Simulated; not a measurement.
# Al4W: a trial structure relaxed, part 2 of 3

Aim: relax Al4W from this start, structure listed in a database for this formula (Cm, No. 8), and see where it ends.

DFT PBE, scalar-relativistic, plane waves, PAW. The steps go on from the part before.

**3. The relaxation**

Contents of input.yaml:

```yaml
crystal:
  lattice:
    - [2.6188421338, -8.8418526535, 0.0]
    - [2.6188421338, 8.8418526535, 0.0]
    - [-0.875774481, 0.0, 5.1242561015]
  atoms:
    - { symbol: Al, position: [0.85314796, 0.85314796, 0.48601672] }
    - { symbol: Al, position: [0.49551232, 0.49551232, 0.84769857] }
    - { symbol: Al, position: [0.26704419, 0.42101877, 0.31074862] }
    - { symbol: Al, position: [0.42101877, 0.26704419, 0.31074862] }
    - { symbol: Al, position: [0.0665712, 0.30307152, 0.784129] }
    - { symbol: Al, position: [0.30307152, 0.0665712, 0.784129] }
    - { symbol: Al, position: [0.69976736, 0.9489604, 0.19364318] }
    - { symbol: Al, position: [0.9489604, 0.69976736, 0.19364318] }
    - { symbol: Al, position: [0.07410418, 0.54249637, 0.41963281] }
    - { symbol: Al, position: [0.54249637, 0.07410418, 0.41963281] }
    - { symbol: Al, position: [0.72653751, 0.22706686, 0.92843811] }
    - { symbol: Al, position: [0.22706686, 0.72653751, 0.92843811] }
    - { symbol: W, position: [0.0095602, 0.0095602, 0.00682451] }
    - { symbol: W, position: [0.53366471, 0.80679383, 0.67000999] }
    - { symbol: W, position: [0.80679383, 0.53366471, 0.67000999] }
basis:
  ecutwfc: 420
kpoints:
  mp_grid: { grid: [8, 8, 8] }
hamiltonian:
  xc: pbe
scf:
  occupations: { method: gaussian, width: 0.1 }
output:
  forces: true
  stress: true
  eigenvalues: true
relax:
  adjacent_minimum: "off"
  f_tol: 0.01
  max_steps: 80
  cell: { stress_tol: 0.05 }
```

Command:

```bash
$ dft run input.yaml --threads 4 --pin off --max-ram 8192MiB --backend cpu --events-out ev --progress --plain --runs-dir out
```

Standard output:

```text
Warning: RAYON_NUM_THREADS=4 ignored (pool sized by the plan → 4); use --threads N
Engine: dft, x86_64-unknown-linux-gnu
Pseudopotentials: kind: paw
Pseudopotential: Al, paw, valence charge 3, recommended cutoff 420 eV (normal), Al.paw
Pseudopotential: W, paw, valence charge 14, recommended cutoff 420 eV (normal), W.paw
Functional definition: PBE
  parameter kappa = 0.804
  parameter beta = 0.06672455060314922
  exchange = pbe_x(kappa = kappa, mu = beta*pi^2/3)
  correlation = pbe_c(beta = beta)
Crystal: 15 atoms, lattice volume = 237.309 Å³
Basis set: ecut = 420 eV, 4649 PW (Γ), exchange–correlation on 128×128×72 points (8 copies of the dense FFT grid, shifted against one another)
Bands: 54, of which v1, the nominal top of the filled ones, is band 39 counted from 1 (38 counted from 0)
Symmetry: 2 space group operations
Space group: Cm (ITA 8), of the structure as read, at distance tolerance 6.2e-5 Å
k-points: 150 of 512 (time reversal used)
Non-local potential: Al, projectors of the file, l = 0: 2, l = 1: 2, l = 2: 1
Non-local potential: W, projectors of the file, l = 0: 3, l = 1: 2, l = 2: 2, l = 3: 1
PAW form: soft (Blöchl's): semilocal exchange-correlation on the pseudo side does not see the compensation charge
PAW one-centre angular grid: Al, 110 points (default); XC on 64 Gauss nodes
PAW one-centre angular grid: W, 590 points (default); XC on 64 Gauss nodes
Initial density: superposition of atomic densities (neutral atoms: chi_scale 0, normalization atom), corrected by the library's trained network
Initial wavefunctions: pseudopotential atomic-orbital guess
Functional: x = pbe(κ = 0.804, μ = 0.2195149727645171), c = pbe(β = 0.06672455060314922)
SCF iter   1: F=—  HF=-37606.663925 eV  |F-HF|=—  |Δ(HF+E_count)|=         —  Δρ=4.47e-3  dr2=7.77e-2  ethr=1.77e-3  ⟨swp⟩=6.5  Hψ=36214  notcnv=0  defer=25
preconditioner: auto → Kerker (q_TF=auto, 2.266 Å⁻¹)  [metal: Δε(μ)=0.003 eV  Ē_g=6.283 eV  σ=0.100 eV  W_gap=0.01  n_scr=44 (ndim 8)  ℏωp=17.7 eV  f_vac=0.000  D(μ)=5.25/eV (n_scr^D=34)]
SCF iter   2: F=—  HF=-37606.655019 eV  |F-HF|=—  |Δ(HF+E_count)|=   8.91e-3  Δρ=2.38e-3  dr2=2.01e-2  ethr=9.96e-5  ⟨swp⟩=1.0  Hψ=9450  notcnv=0  defer=62
SCF iter   3: F=—  HF=-37606.651517 eV  |F-HF|=—  |Δ(HF+E_count)|=   3.50e-3  Δρ=3.73e-4  dr2=5.71e-4  ethr=2.58e-5  ⟨swp⟩=2.4  Hψ=9885  notcnv=0  defer=62
SCF iter   4: F=—  HF=-37606.651428 eV  |F-HF|=—  |Δ(HF+E_count)|=   8.88e-5  Δρ=7.18e-5  dr2=2.28e-5  ethr=7.32e-7  ⟨swp⟩=2.5  Hψ=10756  notcnv=0  defer=62
SCF iter   5: F=—  HF=-37606.651705 eV  |F-HF|=—  |Δ(HF+E_count)|=   2.77e-4  Δρ=1.43e-5  dr2=1.26e-6  ethr=2.92e-8  ⟨swp⟩=2.4  Hψ=10729  notcnv=0  defer=62
SCF iter   6: F=-37606.651705 eV  HF=-37606.651705 eV  |F-HF|=2.91e-8  |Δ(HF+E_count)|=   2.04e-7  Δρ=2.63e-6  dr2=3.93e-8  ethr=1.28e-10  ⟨swp⟩=11.3  Hψ=38527  notcnv=0
SCF 1 converged in 6 iterations: F = -37606.651705 eV  dr2 = 3.93e-8
relax step   1: F+E_penalty+E_count = -37606.65170500 eV  Δ(F+E_penalty+E_count) = +0.000e0 eV  max|allowed force component| = 9.490e-2 eV/Å  Δτ_max = 0.0000 Å  P = +2.914 GPa  Ω = 237.309 Å³  (6 SCF iters, dr2 threshold 1.00e-7 eV, accepted)
Crystal: 15 atoms, lattice volume = 245.969 Å³
Basis set: ecut = 420 eV, 4797 PW (Γ), exchange–correlation on 128×128×72 points (8 copies of the dense FFT grid, shifted against one another)
Initial density: handed on by an earlier stage of this run
Initial wavefunctions: those handed on with the density
iter 1 solved again at ethr=3.18e-5 eV; its pass at ethr=3.10e-3 eV (dr2=2.48e-2 eV) is discarded
SCF iter   1: F=—  HF=-37606.686638 eV  |F-HF|=—  |Δ(HF+E_count)|=         —  Δρ=1.84e-3  dr2=2.17e-2  ethr=3.18e-5  ⟨swp⟩=1.4  Hψ=39345  notcnv=0
preconditioner: auto → Kerker (q_TF=auto, 2.253 Å⁻¹)  [metal: Δε(μ)=0.006 eV  Ē_g=6.112 eV  σ=0.100 eV  W_gap=0.03  n_scr=44 (ndim 8)  ℏωp=17.4 eV  f_vac=0.000  D(μ)=5.82/eV (n_scr^D=34)]
SCF iter   2: F=—  HF=-37606.682478 eV  |F-HF|=—  |Δ(HF+E_count)|=   4.16e-3  Δρ=1.07e-3  dr2=6.92e-3  ethr=2.79e-5  ⟨swp⟩=1.0  Hψ=8100  notcnv=0
SCF iter   3: F=—  HF=-37606.680509 eV  |F-HF|=—  |Δ(HF+E_count)|=   1.97e-3  Δρ=1.91e-4  dr2=1.50e-4  ethr=8.87e-6  ⟨swp⟩=2.5  Hψ=11966  notcnv=0
SCF iter   4: F=—  HF=-37606.680773 eV  |F-HF|=—  |Δ(HF+E_count)|=   2.64e-4  Δρ=2.07e-5  dr2=2.86e-6  ethr=1.92e-7  ⟨swp⟩=2.0  Hψ=12145  notcnv=0
iter 5 did not close the SCF: its close was put off for the readings that it lacked (scf_convergence_deferred on its scf_iter line)
SCF iter   5: F=-37606.680773 eV  HF=-37606.680773 eV  |F-HF|=9.38e-8  |Δ(HF+E_count)|=   2.86e-7  Δρ=4.90e-6  dr2=1.39e-7  ethr=3.67e-9  ⟨swp⟩=1.3  Hψ=9066  notcnv=0
SCF iter   6: F=-37606.680773 eV  HF=-37606.680773 eV  |F-HF|=2.73e-9  |Δ(HF+E_count)|=   1.54e-8  Δρ=9.30e-7  dr2=3.92e-9  ethr=1.78e-10  ⟨swp⟩=4.6  Hψ=27238  notcnv=0
SCF 2 converged in 6 iterations: F = -37606.680773 eV  dr2 = 3.92e-9
relax step   2: F+E_penalty+E_count = -37606.68077297 eV  Δ(F+E_penalty+E_count) = -2.907e-2 eV  max|allowed force component| = 8.640e-2 eV/Å  Δτ_max = 0.0224 Å  P = -1.656 GPa  Ω = 245.969 Å³  energy of the carried Pulay correction = -3.334e-3 eV  (6 SCF iters, dr2 threshold 1.50e-6 eV, accepted)
Crystal: 15 atoms, lattice volume = 242.865 Å³
Basis set: ecut = 420 eV, 4729 PW (Γ), exchange–correlation on 128×128×72 points (8 copies of the dense FFT grid, shifted against one another)
iter 1 solved again at ethr=4.53e-6 eV; its pass at ethr=3.10e-3 eV (dr2=3.54e-3 eV) is discarded
SCF iter   1: F=—  HF=-37606.700795 eV  |F-HF|=—  |Δ(HF+E_count)|=         —  Δρ=6.83e-4  dr2=3.28e-3  ethr=4.53e-6  ⟨swp⟩=2.6  Hψ=37349  notcnv=0
preconditioner: auto → Kerker (q_TF=auto, 2.258 Å⁻¹)  [metal: Δε(μ)=0.004 eV  Ē_g=6.174 eV  σ=0.100 eV  W_gap=0.02  n_scr=44 (ndim 8)  ℏωp=17.5 eV  f_vac=0.000  D(μ)=5.73/eV (n_scr^D=34)]
SCF iter   2: F=—  HF=-37606.700222 eV  |F-HF|=—  |Δ(HF+E_count)|=   5.73e-4  Δρ=3.80e-4  dr2=9.45e-4  ethr=4.21e-6  ⟨swp⟩=1.0  Hψ=8100  notcnv=0
SCF iter   3: F=—  HF=-37606.700252 eV  |F-HF|=—  |Δ(HF+E_count)|=   3.10e-5  Δρ=7.08e-5  dr2=2.41e-5  ethr=1.21e-6  ⟨swp⟩=2.1  Hψ=11847  notcnv=0
iter 4 did not close the SCF: its close was put off for the readings that it lacked (scf_convergence_deferred on its scf_iter line)
SCF iter   4: F=-37606.700245 eV  HF=-37606.700246 eV  |F-HF|=1.27e-6  |Δ(HF+E_count)|=   6.30e-6  Δρ=1.37e-5  dr2=1.44e-6  ethr=3.09e-8  ⟨swp⟩=2.5  Hψ=11958  notcnv=0
iter 5 did not close the SCF: its close was put off for the readings that it lacked (scf_convergence_deferred on its scf_iter line)
SCF iter   5: F=-37606.700246 eV  HF=-37606.700246 eV  |F-HF|=2.05e-8  |Δ(HF+E_count)|=   1.94e-7  Δρ=2.24e-6  dr2=2.84e-8  ethr=1.85e-9  ⟨swp⟩=2.2  Hψ=10162  notcnv=0
SCF iter   6: F=-37606.700246 eV  HF=-37606.700246 eV  |F-HF|=1.23e-9  |Δ(HF+E_count)|=   3.12e-9  Δρ=4.56e-7  dr2=1.52e-9  ethr=3.64e-11  ⟨swp⟩=2.8  Hψ=23828  notcnv=0
SCF 3 converged in 6 iterations: F = -37606.700246 eV  dr2 = 1.52e-9
relax step   3: F+E_penalty+E_count = -37606.70024599 eV  Δ(F+E_penalty+E_count) = -1.947e-2 eV  max|allowed force component| = 1.555e-2 eV/Å  Δτ_max = 0.0069 Å  P = -0.080 GPa  Ω = 242.865 Å³  energy of the carried Pulay correction = -2.153e-3 eV  (6 SCF iters, dr2 threshold 1.50e-6 eV, accepted)
Crystal: 15 atoms, lattice volume = 242.842 Å³
Basis set: ecut = 420 eV, 4727 PW (Γ), exchange–correlation on 128×128×72 points (8 copies of the dense FFT grid, shifted against one another)
iter 1 solved again at ethr=9.32e-7 eV; its pass at ethr=3.10e-3 eV (dr2=7.27e-4 eV) is discarded
SCF iter   1: F=—  HF=-37606.700826 eV  |F-HF|=—  |Δ(HF+E_count)|=         —  Δρ=4.17e-4  dr2=7.25e-4  ethr=9.32e-7  ⟨swp⟩=2.3  Hψ=35483  notcnv=0
preconditioner: auto → Kerker (q_TF=auto, 2.258 Å⁻¹)  [metal: Δε(μ)=0.001 eV  Ē_g=6.175 eV  σ=0.100 eV  W_gap=0.00  n_scr=44 (ndim 8)  ℏωp=17.5 eV  f_vac=0.000  D(μ)=5.80/eV (n_scr^D=34)]
SCF iter   2: F=—  HF=-37606.700743 eV  |F-HF|=—  |Δ(HF+E_count)|=   8.29e-5  Δρ=2.49e-4  dr2=2.28e-4  ethr=9.30e-7  ⟨swp⟩=1.0  Hψ=8100  notcnv=0
SCF iter   3: F=—  HF=-37606.700704 eV  |F-HF|=—  |Δ(HF+E_count)|=   3.84e-5  Δρ=3.54e-5  dr2=3.74e-6  ethr=2.93e-7  ⟨swp⟩=2.1  Hψ=11981  notcnv=0
SCF iter   4: F=—  HF=-37606.700960 eV  |F-HF|=—  |Δ(HF+E_count)|=   2.56e-4  Δρ=5.36e-6  dr2=1.02e-7  ethr=4.80e-9  ⟨swp⟩=2.0  Hψ=12112  notcnv=0
iter 5 did not close the SCF: its close was put off for the readings that it lacked (scf_convergence_deferred on its scf_iter line)
SCF iter   5: F=-37606.700960 eV  HF=-37606.700960 eV  |F-HF|=9.24e-10  |Δ(HF+E_count)|=   6.65e-9  Δρ=9.96e-7  dr2=2.90e-9  ethr=1.30e-10  ⟨swp⟩=2.6  Hψ=11702  notcnv=0
SCF iter   6: F=-37606.700960 eV  HF=-37606.700960 eV  |F-HF|=5.09e-11  |Δ(HF+E_count)|=  3.42e-10  Δρ=1.94e-7  dr2=1.24e-10  ethr=3.72e-12  ⟨swp⟩=2.0  Hψ=24467  notcnv=0
SCF 4 converged in 6 iterations: F = -37606.700960 eV  dr2 = 1.24e-10
relax step   4: F+E_penalty+E_count = -37606.70095997 eV  Δ(F+E_penalty+E_count) = -7.140e-4 eV  max|allowed force component| = 1.008e-2 eV/Å  Δτ_max = 0.0163 Å  P = -0.004 GPa  Ω = 242.842 Å³  energy of the carried Pulay correction = -2.144e-3 eV  (6 SCF iters, dr2 threshold 4.45e-8 eV, accepted)
Crystal: 15 atoms, lattice volume = 242.858 Å³
iter 1 solved again at ethr=6.42e-8 eV; its pass at ethr=3.10e-3 eV (dr2=5.00e-5 eV) is discarded
SCF iter   1: F=—  HF=-37606.700782 eV  |F-HF|=—  |Δ(HF+E_count)|=         —  Δρ=9.45e-5  dr2=5.21e-5  ethr=6.42e-8  ⟨swp⟩=2.0  Hψ=35779  notcnv=0
preconditioner: auto → Kerker (q_TF=auto, 2.258 Å⁻¹)  [metal: Δε(μ)=0.003 eV  Ē_g=6.175 eV  σ=0.100 eV  W_gap=0.02  n_scr=44 (ndim 8)  ℏωp=17.5 eV  f_vac=0.000  D(μ)=5.80/eV (n_scr^D=34)]
SCF iter   2: F=—  HF=-37606.701012 eV  |F-HF|=—  |Δ(HF+E_count)|=   2.31e-4  Δρ=5.67e-5  dr2=1.97e-5  ethr=6.42e-8  ⟨swp⟩=1.0  Hψ=8100  notcnv=0
SCF iter   3: F=—  HF=-37606.701002 eV  |F-HF|=—  |Δ(HF+E_count)|=   9.83e-6  Δρ=6.73e-6  dr2=2.64e-7  ethr=2.52e-8  ⟨swp⟩=2.4  Hψ=11244  notcnv=0
SCF iter   4: F=—  HF=-37606.701027 eV  |F-HF|=—  |Δ(HF+E_count)|=   2.50e-5  Δρ=1.74e-6  dr2=1.07e-8  ethr=3.38e-10  ⟨swp⟩=2.2  Hψ=11624  notcnv=0
iter 5 did not close the SCF: its close was put off for the readings that it lacked (scf_convergence_deferred on its scf_iter line)
SCF iter   5: F=-37606.701027 eV  HF=-37606.701027 eV  |F-HF|=2.55e-10  |Δ(HF+E_count)|=   1.64e-9  Δρ=3.33e-7  dr2=4.87e-10  ethr=1.37e-11  ⟨swp⟩=2.6  Hψ=12170  notcnv=0
SCF iter   6: F=-37606.701027 eV  HF=-37606.701027 eV  |F-HF|=1.46e-11  |Δ(HF+E_count)|=  4.37e-11  Δρ=5.67e-8  dr2=1.82e-11  ethr=1.00e-12  ⟨swp⟩=2.1  Hψ=20611  notcnv=0
SCF 5 converged in 6 iterations: F = -37606.701027 eV  dr2 = 1.82e-11
relax step   5: F+E_penalty+E_count = -37606.70102740 eV  Δ(F+E_penalty+E_count) = -6.743e-5 eV  max|allowed force component| = 3.345e-3 eV/Å  Δτ_max = 0.0022 Å  P = -0.002 GPa  Ω = 242.858 Å³  energy of the carried Pulay correction = -2.150e-3 eV  (6 SCF iters, dr2 threshold 7.31e-9 eV, accepted)
Initial wavefunctions: pseudopotential atomic-orbital guess (no wavefunctions were taken with the density)
iter 1 solved again at ethr=3.07e-7 eV; its pass at ethr=3.10e-3 eV (dr2=2.40e-4 eV) is discarded
SCF iter   1: F=—  HF=-37606.703164 eV  |F-HF|=—  |Δ(HF+E_count)|=         —  Δρ=7.35e-5  dr2=5.68e-7  ethr=3.07e-7  ⟨swp⟩=3.0  Hψ=54613  notcnv=0
preconditioner: auto → Kerker (q_TF=auto, 2.258 Å⁻¹)  [metal: Δε(μ)=0.004 eV  Ē_g=6.175 eV  σ=0.100 eV  W_gap=0.02  n_scr=44 (ndim 8)  ℏωp=17.5 eV  f_vac=0.000  D(μ)=5.80/eV (n_scr^D=34)]
SCF iter   2: F=—  HF=-37606.703439 eV  |F-HF|=—  |Δ(HF+E_count)|=   2.75e-4  Δρ=3.75e-5  dr2=1.44e-7  ethr=7.28e-10  ⟨swp⟩=2.2  Hψ=13326  notcnv=0
SCF iter   3: F=—  HF=-37606.703446 eV  |F-HF|=—  |Δ(HF+E_count)|=   6.91e-6  Δρ=1.95e-6  dr2=1.31e-9  ethr=1.84e-10  ⟨swp⟩=2.0  Hψ=13976  notcnv=0
SCF iter   4: F=—  HF=-37606.703446 eV  |F-HF|=—  |Δ(HF+E_count)|=   1.36e-8  Δρ=4.09e-7  dr2=2.09e-10  ethr=1.67e-12  ⟨swp⟩=2.0  Hψ=12203  notcnv=0
iter 5 did not close the SCF: its close was put off for the readings that it lacked (scf_convergence_deferred on its scf_iter line)
SCF iter   5: F=-37606.703446 eV  HF=-37606.703446 eV  |F-HF|=0.00e0  |Δ(HF+E_count)|=  1.31e-10  Δρ=7.93e-8  dr2=1.46e-11  ethr=1.00e-12  ⟨swp⟩=1.0  Hψ=8100  notcnv=0
SCF iter   6: F=-37606.703446 eV  HF=-37606.703446 eV  |F-HF|=7.28e-12  |Δ(HF+E_count)|=    0.00e0  Δρ=1.01e-8  dr2=3.24e-13  ethr=1.00e-12  ⟨swp⟩=3.4  Hψ=24060  notcnv=0
SCF 6 converged in 6 iterations: F = -37606.703446 eV  dr2 = 3.24e-13
relax step   6: F+E_penalty+E_count = -37606.70344569 eV  Δ(F+E_penalty+E_count) = -2.418e-3 eV  max|allowed force component| = 3.382e-3 eV/Å  Δτ_max = 0.0000 Å  P = +0.012 GPa  Ω = 242.858 Å³  stress off target by 2.31e-2 GPa  SCF on the basis re-selected at this cell (its energy is not comparable with the rows above)  (6 SCF iters)
basis re-selected at this cell: Δ(F+E_penalty+E_count) = -2.418e-3 eV, ΔP = +0.014 GPa vs the last step (what re-selecting the basis moved, of the pressure what is left beyond the Pulay correction that the steps carried, after the strain that the cell walked since its last selection, with what the two solves' SCF thresholds leave and, on support functions, any second-order correction that the steps lacked; it is no measure of the basis error at this ecutwfc). This SCF's stress stands 2.31e-2 GPa from its target on what of the cell is left free (relax.cell.stress_tol is 5.00e-2 GPa) and its largest allowed force component is 3.38e-3 eV/Å (relax.f_tol is 1.00e-2 eV/Å): within both
SCF converged after 6 iterations
Free energy (F): -37606.703446 eV
Harris-Foulkes:  -37606.703446 eV  (|F-HF|=7.28e-12)
Internal energy: -37606.674452 eV  (E = F + TS)
E sigma→0 (E₀):  -37606.688949 eV
Entropy (-TS):   -0.028994 eV (-1.933 meV/atom)
Fermi energy:    10.356514 eV
--- Per-component energies (eV) ---
  E_band       = -496.565396
  E_kinetic    = 1632.367826
  E_local      = -4222.516701  (includes V_loc(G=0)·N_el)
  E_nonlocal   = 129.062610
  E_hartree    = 1727.068519
  E_xc         = -1280.154691
  E_vxc        = -1067.231363  (∫ρ·V_xc dr)
  E_paw        = -31298.558533  (= ΣΔE_a)
  E_vpaw       = -422.384595  (= ΣTr[D̂ρ^β])
  E_aug_tail   = -0.000206  (compensation charges beyond the density's cutoff)
  E_ewald      = -4293.943275
  E_smearing   = -0.028994  (= −TS)
  E_closure    = 0.000000  (closes the sum)
  Σ components = -37606.703446   (vs F -37606.703446, Δ=0.00e0)
--- Forces (eV/Å), atoms counted from 1 ---
  atom   1  Al     0.00078905    -0.00000000     0.00142430
  atom   2  Al    -0.00226900     0.00000000    -0.00033914
  atom   3  Al    -0.00021162     0.00220156     0.00059832
  atom   4  Al    -0.00021162    -0.00220156     0.00059832
  atom   5  Al     0.00037137    -0.00102191    -0.00004022
  atom   6  Al     0.00037137     0.00102191    -0.00004022
  atom   7  Al     0.00057644    -0.00013188     0.00120037
  atom   8  Al     0.00057644     0.00013188     0.00120037
  atom   9  Al     0.00015050    -0.00014928     0.00148556
  atom  10  Al     0.00015050     0.00014928     0.00148556
  atom  11  Al    -0.00042632     0.00102428    -0.00100845
  atom  12  Al    -0.00042632    -0.00102428    -0.00100845
  atom  13  W      0.00338159    -0.00000000    -0.00113615
  atom  14  W     -0.00141112    -0.00017608    -0.00221076
  atom  15  W     -0.00141112     0.00017608    -0.00221076
  max |Σ_I F_I| component: 1.35e-6 eV/Å
--- Stress (GPa, compression-positive) ---
        0.002580       0.000000      -0.012077
        0.000000       0.023085      -0.000000
       -0.012076      -0.000000       0.011168
  P = ⅓ Tr σ = 0.0123 GPa (0.123 kbar)
--- Band table (eV; the first three rows and the last of 150) ---
  k-point 0: bands = ["-62.7376", "-62.7376", "-62.6192", "-27.0765", "-27.0728", "-27.0380", "-27.0357", "-27.0187", "-27.0025", "-26.9835", "-26.9398", "-26.8647", "-0.0778", "1.7917", "2.0030", "4.9273", "5.0272", "5.2578", "5.4281", "5.7865", "5.8354", "6.4348", "6.7204", "6.8809", "7.0405", "7.2357", "7.3129", "7.5298", "7.7973", "7.9186", "8.1879", "8.5295", "8.6836", "8.9993", "9.1015", "9.3914", "9.4759", "9.6786", "9.9585", "9.9725", "10.8306", "11.2468", "11.6502", "12.1908", "12.3829", "12.5864", "12.9599", "13.1344", "13.5258", "13.9070", "14.1238", "14.2642", "14.6403", "14.6871"]
  k-point 1: bands = ["-62.7376", "-62.7376", "-62.6192", "-27.0764", "-27.0728", "-27.0381", "-27.0359", "-27.0189", "-27.0025", "-26.9835", "-26.9397", "-26.8648", "0.0162", "1.8729", "2.0925", "4.1127", "5.0087", "5.3037", "5.5013", "5.8191", "5.8994", "6.1718", "6.2801", "7.0301", "7.1676", "7.4020", "7.5149", "7.7028", "7.9217", "8.0445", "8.2695", "8.5310", "8.8042", "9.0326", "9.1423", "9.2710", "9.3503", "9.7765", "9.8571", "10.0720", "10.8430", "11.4683", "11.4805", "12.2481", "12.5978", "12.6247", "12.7774", "13.0491", "13.3316", "13.7956", "14.0055", "14.2813", "14.4510", "14.7146"]
  k-point 2: bands = ["-62.7376", "-62.7376", "-62.6192", "-27.0763", "-27.0728", "-27.0381", "-27.0363", "-27.0195", "-27.0024", "-26.9833", "-26.9397", "-26.8649", "0.2963", "2.1108", "2.3570", "3.1124", "4.6092", "4.7642", "5.4813", "5.5564", "5.9945", "6.2493", "6.7420", "6.8098", "6.8692", "7.3210", "7.5819", "7.9434", "8.1096", "8.5782", "8.7193", "8.7659", "8.8559", "8.9148", "9.1399", "9.1854", "9.3384", "9.6667", "10.1235", "10.2169", "10.9364", "11.3009", "11.7034", "12.2261", "12.2423", "12.8439", "13.0612", "13.1828", "13.3486", "13.5833", "13.8087", "14.2638", "14.4011", "14.5602"]
  k-point 149: bands = ["-62.7376", "-62.7376", "-62.6192", "-27.0762", "-27.0726", "-27.0381", "-27.0371", "-27.0200", "-27.0031", "-26.9824", "-26.9397", "-26.8651", "1.6556", "1.8275", "1.9504", "2.0546", "4.8612", "5.0735", "5.1552", "5.3288", "5.7925", "6.0571", "6.3116", "6.7639", "7.1458", "7.3511", "7.5821", "7.6925", "8.0233", "8.2711", "8.3161", "8.3950", "8.6445", "9.0174", "9.3360", "9.4895", "9.8059", "10.3656", "10.4033", "10.9245", "11.3581", "11.5439", "12.2801", "12.3394", "12.9320", "13.0150", "13.3309", "13.3648", "13.5521", "13.8875", "14.0350", "14.1840", "14.2597", "14.3047"]
--- Relaxed structure (5 steps of the walk, 5 accepted, 1 SCFs on fresh bases) ---
  F+E_penalty+E_count = -37606.70344569 eV   max|allowed force component| = 3.382e-3 eV/Å   (the final SCF, on the basis selected at the relaxed cell)
  cell:  # Å, volume = 242.8578 Å³
    - [2.6397769445358676, -8.911010478693525, -0.00692233944150239]
    - [2.6397769445358676, 8.911010478693525, -0.00692233944150239]
    - [-0.8963202070796155, 0.0, 5.164467876019688]
  atoms:
    - { symbol: Al, position: [0.853867094114266, 0.853867094114266, 0.4874234002649017] }
    - { symbol: Al, position: [0.4956546673425642, 0.4956546673425642, 0.8480231937756816] }
    - { symbol: Al, position: [0.2643057892378267, 0.41834332897097976, 0.3125048203529252] }
    - { symbol: Al, position: [0.41834332897097976, 0.2643057892378267, 0.3125048203529252] }
    - { symbol: Al, position: [0.06725822443024881, 0.30390590978464527, 0.7845711340939241] }
    - { symbol: Al, position: [0.30390590978464527, 0.06725822443024881, 0.7845711340939241] }
    - { symbol: Al, position: [0.695527296138725, 0.9426859954816976, 0.1929268196625377] }
    - { symbol: Al, position: [0.9426859954816976, 0.695527296138725, 0.1929268196625377] }
    - { symbol: Al, position: [0.07993776699781086, 0.550277017342674, 0.4178015559686783] }
    - { symbol: Al, position: [0.550277017342674, 0.07993776699781086, 0.4178015559686783] }
    - { symbol: Al, position: [0.7266247249219366, 0.22661154922599924, 0.9280376780901102] }
    - { symbol: Al, position: [0.22661154922599924, 0.7266247249219366, 0.9280376780901102] }
    - { symbol: W, position: [0.009196602611340591, 0.009196602611340591, 0.007170125694304371] }
    - { symbol: W, position: [0.5337992111957907, 0.8073222022034944, 0.6697212419643812] }
    - { symbol: W, position: [0.8073222022034944, 0.5337992111957907, 0.6697212419643812] }
```

Wall time 3.3 min (4 threads of Intel Xeon at 2.80GHz (Skylake/Cascade Lake), shared host); peak memory 1.8 GiB.

Relaxation path:

```
step  energy from step 1 (eV/cell)  largest force component (eV/Å)  pressure (GPa)  volume (Å³)
   1                        0.0000                          0.0949            2.91       237.31
   2                       -0.0291                          0.0864           -1.66       245.97
   3                       -0.0485                          0.0155           -0.08       242.86
   4                       -0.0493                          0.0101            0.00       242.84
   5                       -0.0493                          0.0033            0.00       242.86
   6                       -0.0517                          0.0034            0.01       242.86
```

Step 1 is the start. Step 6 repeats the geometry before it on a plane-wave basis chosen anew for that cell, so its energy need not be comparable with the rows above.

Lengths and angles in the start's conventional setting:

|  | before | after | change |
| --- | --- | --- | --- |
| a (Å) | 5.238 | 5.280 | +0.8 % |
| b (Å) | 17.684 | 17.822 | +0.8 % |
| c (Å) | 5.199 | 5.242 | +0.8 % |
| β (°) | 99.70 | 100.00 | +0.3 % |
| volume (Å³/atom) | 15.82 | 16.19 | +2.3 % |
| shortest distance (Å) | 2.538 | 2.556 | +0.7 % |
| space group (0.01 Å) | Cm | Cm | same |

The run keeps the 2 symmetry operations of the start, so it could not have lowered the symmetry.

(Continued in part 3 of 3.)
